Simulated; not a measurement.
# SnSb: stress in a strained cell

Aim: deform SnSb (equal xx and yy strain of -2 %) and compute stress, forces and field gradients with LAPW, PAW and all-electron datasets made for the crystal.

Method: DFT LDA, scalar-relativistic.

### 1 The starting structure

It takes space group Fm-3m (No. 225, cubic). The conventional cell has a = 6.130 Å, b = 6.130 Å, c = 6.130 Å, α = 90.00°, β = 90.00°, γ = 90.00°. Around Sn (site symmetry m-3m) lie 6 Sb at 3.06 Å. Sb (site symmetry m-3m) is surrounded by 6 Sn at 3.06 Å.

Structure file:

```cif
data_structure
_symmetry_space_group_name_H-M 'P 1'
_symmetry_Int_Tables_number 1
_cell_length_a 4.3346
_cell_length_b 4.3346
_cell_length_c 4.3346
_cell_angle_alpha 60.000
_cell_angle_beta 60.000
_cell_angle_gamma 60.000
_cell_volume 57.59
loop_
_atom_site_label
_atom_site_type_symbol
_atom_site_fract_x
_atom_site_fract_y
_atom_site_fract_z
_atom_site_occupancy
Sn1 Sn 0.00000 0.00000 0.00000 1
Sb1 Sb 0.50000 0.50000 0.50000 1
```

Atoms are numbered in the order of the input: Sn1, Sb2.

### 2 After the deformation

Space group Fm-3m before, I4/mmm after.

### 3 LAPW, all electrons

input.yaml

```yaml
crystal:
  lattice:
    - [0.0, 3.0037, 3.065]
    - [3.0037, 0.0, 3.065]
    - [3.0037, 3.0037, 0.0]
  atoms:
    - { symbol: Sn, position: [0.0, 0.0, 0.0] }
    - { symbol: Sb, position: [0.5, 0.5, 0.5] }
kpoints:
  mp_grid: { grid: [9, 9, 9] }
  band_path:
    path:
      - [0.0, 0.0, 0.0]
      - [0.0, 0.5, 0.5]
      - [0.25, 0.75, 0.5]
      - [0.0, 0.5, 0.0]
      - [0.0, 0.0, 0.0]
      - [0.5, 0.5, 0.0]
      - [0.37005, 0.62995, 0.0]
      - [-0.37005, 0.37005, 0.0]
      - [0.0, 0.0, 0.0]
    npoints: 5
scf:
  occupations: { method: fermi_dirac, width: 0.03 }
hamiltonian:
  xc: lda
  pseudopotentials: { kind: all_electron, lapw: { basis_error: 0.001 } }
output:
  forces: true
  stress: true
  eigenvalues: true
```

Run with:

```sh
$ dft run input.yaml --threads 1 --pin off --max-ram 3072MiB --backend cpu --events-out ev --progress --plain --runs-dir out
```

The program printed, cut to the lines that bear on the results:

```text
LAPW: plane waves up to 7.489 Å⁻¹, error target 1.0e-3 eV per atom; small_component_spin mean_spin; Sn in spheres of 1.507 Å, 22 of its electrons in bands, Dirac shells []; Sb in spheres of 1.496 Å, 23 of its electrons in bands, Dirac shells []
[...]
Pseudopotentials: kind: all_electron
Pseudopotential: Sn, LAPW, valence charge 22, Koelling and Harmon's equation, gaussian nucleus
Pseudopotential: Sb, LAPW, valence charge 23, Koelling and Harmon's equation, gaussian nucleus
Functional definition: SPW92
[...]
Crystal: 2 atoms, lattice volume = 55.306 Å³
Basis set: ecut = 213.67627146560798 eV, 395 PW (Γ), exchange–correlation at level 2
Bands: 27, of which v1, the nominal top of the filled ones, is band 23 counted from 1 (22 counted from 0)
Symmetry: 16 space group operations
Space group: I4/mmm (ITA 139), of the structure as read, at distance tolerance 3.8e-5 Å
k-points: 75 of 729
[...]
SCF iter   1: F=—  HF=-344164.672127 eV  |F-HF|=—  |Δ(HF+E_count)|=         —  Δρ=1.11e-2  dr2=7.56e-2  ethr=1.67e-4  ⟨swp⟩=3.0  Hψ=13465  notcnv=0
[...]
SCF iter   9: F=-344164.640679 eV  HF=-344164.640679 eV  |F-HF|=7.33e-9  |Δ(HF+E_count)|=   7.11e-8  Δρ=6.74e-6  dr2=3.99e-8  ethr=7.94e-10  ⟨swp⟩=2.0  Hψ=5983  notcnv=0
[...]
NSCF: frozen V_eff on 41 k-points
SCF converged after 9 iterations
Free energy (F): -344164.640679 eV
[...]
E sigma→0 (E₀):  -344164.638169 eV
Entropy (-TS):   -0.005021 eV (-2.510 meV/atom)
Fermi energy:    13.210033 eV
[...]
--- Forces (eV/Å), atoms counted from 1 ---
  atom   1  Sn     0.00000000     0.00000000     0.00000000
  atom   2  Sb     0.00000000     0.00000000    -0.00000000
[...]
--- Stress (GPa, compression-positive) ---
        0.546269       0.000000       0.000000
        0.000000       0.546269      -0.000000
        0.000000      -0.000000      -1.618478
  P = ⅓ Tr σ = -0.1753 GPa (-1.753 kbar)
--- Band table (eV; the first three rows and the last of 75) ---
[...]
```

Wall time 28 s (1 thread of Arm Neoverse V2, shared host); peak memory 0.44 GiB.

This run gives: pressure -0.18 GPa; no gap.

### 4 PAW on the default files

input.yaml

```yaml
crystal:
  lattice:
    - [0.0, 3.0037, 3.065]
    - [3.0037, 0.0, 3.065]
    - [3.0037, 3.0037, 0.0]
  atoms:
    - { symbol: Sn, position: [0.0, 0.0, 0.0] }
    - { symbol: Sb, position: [0.5, 0.5, 0.5] }
kpoints:
  mp_grid: { grid: [9, 9, 9] }
scf:
  occupations: { method: fermi_dirac, width: 0.03 }
hamiltonian:
  xc: lda
  pseudopotentials: { kind: paw }
output:
  forces: true
  stress: true
  eigenvalues: true
  efg: { contact_densities: true }
```

Run with:

```sh
$ dft run input.yaml --threads 1 --pin off --max-ram 3072MiB --backend cpu --events-out ev --progress --plain --runs-dir out
```

The program printed, cut to the lines that bear on the results:

```text
Sn, Sb: output.efg is read without spin–orbit coupling, which moves field gradients at and beside such atoms by some per cent and up to a factor of two; PAW files take it under magnetization.noncollinear and magnetization.spin_orbit
[...]
Pseudopotentials: kind: paw
Pseudopotential: Sn, paw, valence charge 14, recommended cutoff 420 eV (normal)
Pseudopotential: Sb, paw, valence charge 15, recommended cutoff 420 eV (normal)
Functional definition: SPW92
[...]
Crystal: 2 atoms, lattice volume = 55.306 Å³
Basis set: ecut = 420 eV, 1075 PW (Γ)
Bands: 19, of which v1, the nominal top of the filled ones, is band 15 counted from 1 (14 counted from 0)
Symmetry: 16 space group operations
Space group: I4/mmm (ITA 139), of the structure as read, at distance tolerance 3.8e-5 Å
k-points: 75 of 729
[...]
  atom   1  Sn     0.00000000     0.00000000     0.00000000
  atom   2  Sb     0.00000000     0.00000000    -0.00000000
[...]
--- Stress (GPa, compression-positive) ---
        0.521939       0.000000       0.000000
        0.000000       0.521939       0.000000
        0.000000       0.000000      -1.642374
  P = ⅓ Tr σ = -0.1995 GPa (-1.995 kbar)
--- PAW observables at the nuclei: V_zz in 10²¹ V/m², potentials from the cell's mean, atoms counted from 1 ---
  atom   1  Sn V_zz =    +1.689083   η = 0.0000   by run symmetry: allowed
            electrostatic potential = -8174.067483 V   contact ρ = 1231487.634612 e/Å³
  atom   2  Sb V_zz =    -0.691015   η = 0.0000   by run symmetry: allowed
            electrostatic potential = -8410.820928 V   contact ρ = 1344761.494752 e/Å³
--- Band table (eV; the first three rows and the last of 75) ---
  k-point 0: bands = ["-18.3883", "-18.3756", "-18.3703", "-18.3621", "-18.3621", "-10.9930", "-10.9902", "-10.9795", "-10.9766", "-10.9766", "-1.7137", "8.0361", "9.4278", "9.4278", "9.7069", "14.5967", "15.2013", "15.2013", "15.7764"]
[...]
```

It took 6.2 s on 1 thread of Arm Neoverse V2, shared host; peak memory 0.41 GiB.

This run gives: pressure -0.20 GPa; no gap; Vzz Sn1 1.69 (η = 0.00), Sb2 -0.69 (η = 0.00) (10²¹ V/m²).

### 5 Datasets made for this crystal

input.yaml: that of step 4 with these lines changed.

```diff
@@ -14,3 +14,3 @@
   xc: lda
-  pseudopotentials: { kind: paw }
+  pseudopotentials: { kind: all_electron, datasets: crystal }
 output:
```

Run with:

```sh
$ dft run input.yaml --threads 1 --pin off --max-ram 3072MiB --backend cpu --events-out ev --progress --plain --runs-dir out
```

The program printed, cut to the lines that bear on the results:

```text
[...]
Sn, Sb: output.efg is read without spin–orbit coupling, which moves field gradients at and beside such atoms by some per cent and up to a factor of two; PAW files take it under magnetization.noncollinear and magnetization.spin_orbit
[...]
Pseudopotentials: kind: all_electron
Pseudopotential: Sn, paw, valence charge 14, recommended cutoff 240 eV (normal), Koelling and Harmon's equation, gaussian nucleus
Pseudopotential: Sb, paw, valence charge 15, recommended cutoff 240 eV (normal), Koelling and Harmon's equation, gaussian nucleus
Functional definition: SPW92
[...]
Crystal: 2 atoms, lattice volume = 55.306 Å³
Basis set: ecut = 240 eV, 475 PW (Γ)
Bands: 19, of which v1, the nominal top of the filled ones, is band 15 counted from 1 (14 counted from 0)
Symmetry: 16 space group operations
Space group: I4/mmm (ITA 139), of the structure as read, at distance tolerance 3.8e-5 Å
[...]
  atom   1  Sn    -0.00000000     0.00000000     0.00000000
  atom   2  Sb     0.00000000     0.00000000     0.00000000
[...]
--- Stress (GPa, compression-positive) ---
        0.544553       0.000000       0.000000
        0.000000       0.544553      -0.000000
        0.000000       0.000000      -1.620259
  P = ⅓ Tr σ = -0.1771 GPa (-1.771 kbar)
--- PAW observables at the nuclei: V_zz in 10²¹ V/m², potentials from the cell's mean, atoms counted from 1 ---
  atom   1  Sn V_zz =    +1.722350   η = 0.0000   by run symmetry: allowed
            electrostatic potential = -8170.036986 V   contact ρ = 1231370.152335 e/Å³
  atom   2  Sb V_zz =    -0.675527   η = 0.0000   by run symmetry: allowed
            electrostatic potential = -8406.715262 V   contact ρ = 1344613.758272 e/Å³
--- Band table (eV; the first three rows and the last of 75) ---
  k-point 0: bands = ["-15.4775", "-15.4658", "-15.4591", "-15.4516", "-15.4516", "-8.0899", "-8.0867", "-8.0758", "-8.0727", "-8.0727", "1.1771", "10.9296", "12.3178", "12.3178", "12.5965", "17.4853", "18.0895"]
[...]
```

Wall time 10 s (1 thread of Arm Neoverse V2, shared host); peak memory 0.48 GiB.

This run gives: pressure -0.18 GPa; no gap; Vzz Sn1 1.72 (η = 0.00), Sb2 -0.68 (η = 0.00) (10²¹ V/m²).

### 6 Stress and forces compared

Stress (GPa, compression positive):

```tsv
method	xx	yy	zz	yz	xz	xy
LAPW	0.55	0.55	-1.62	0.00	0.00	0.00
PAW	0.52	0.52	-1.64	0.00	0.00	0.00
crystal datasets	0.54	0.54	-1.62	0.00	0.00	0.00
```

| method | pressure (GPa) | Vzz Sn1 (10²¹ V/m²) | Vzz Sb2 (10²¹ V/m²) | SCF cycles, all passes |
| --- | --- | --- | --- | --- |
| LAPW | -0.18 | – | – | 9 |
| PAW | -0.20 | 1.69 | -0.69 | 7 |
| crystal datasets | -0.18 | 1.72 | -0.68 | 8 |

### 7 Summary of results

| quantity | value |
| --- | --- |
| pressure | LAPW -0.18, PAW -0.20, crystal datasets -0.18 GPa |
| largest shear or deviatoric stress (LAPW) | 1.44 GPa |

The largest part of the stress beyond the pressure is 1.44 GPa in size, in the zz component; the atoms are carried along and not relaxed. No run of the undeformed cell stands beside it, so the pressure holds what the given cell had before the change. PAW: stress within 0.02 GPa of LAPW. Crystal datasets: stress within 0.01 GPa of LAPW. Spin-orbit coupling is left out, though the cell holds Sb; in elements this heavy it can shift bands and gaps by tenths of an eV.
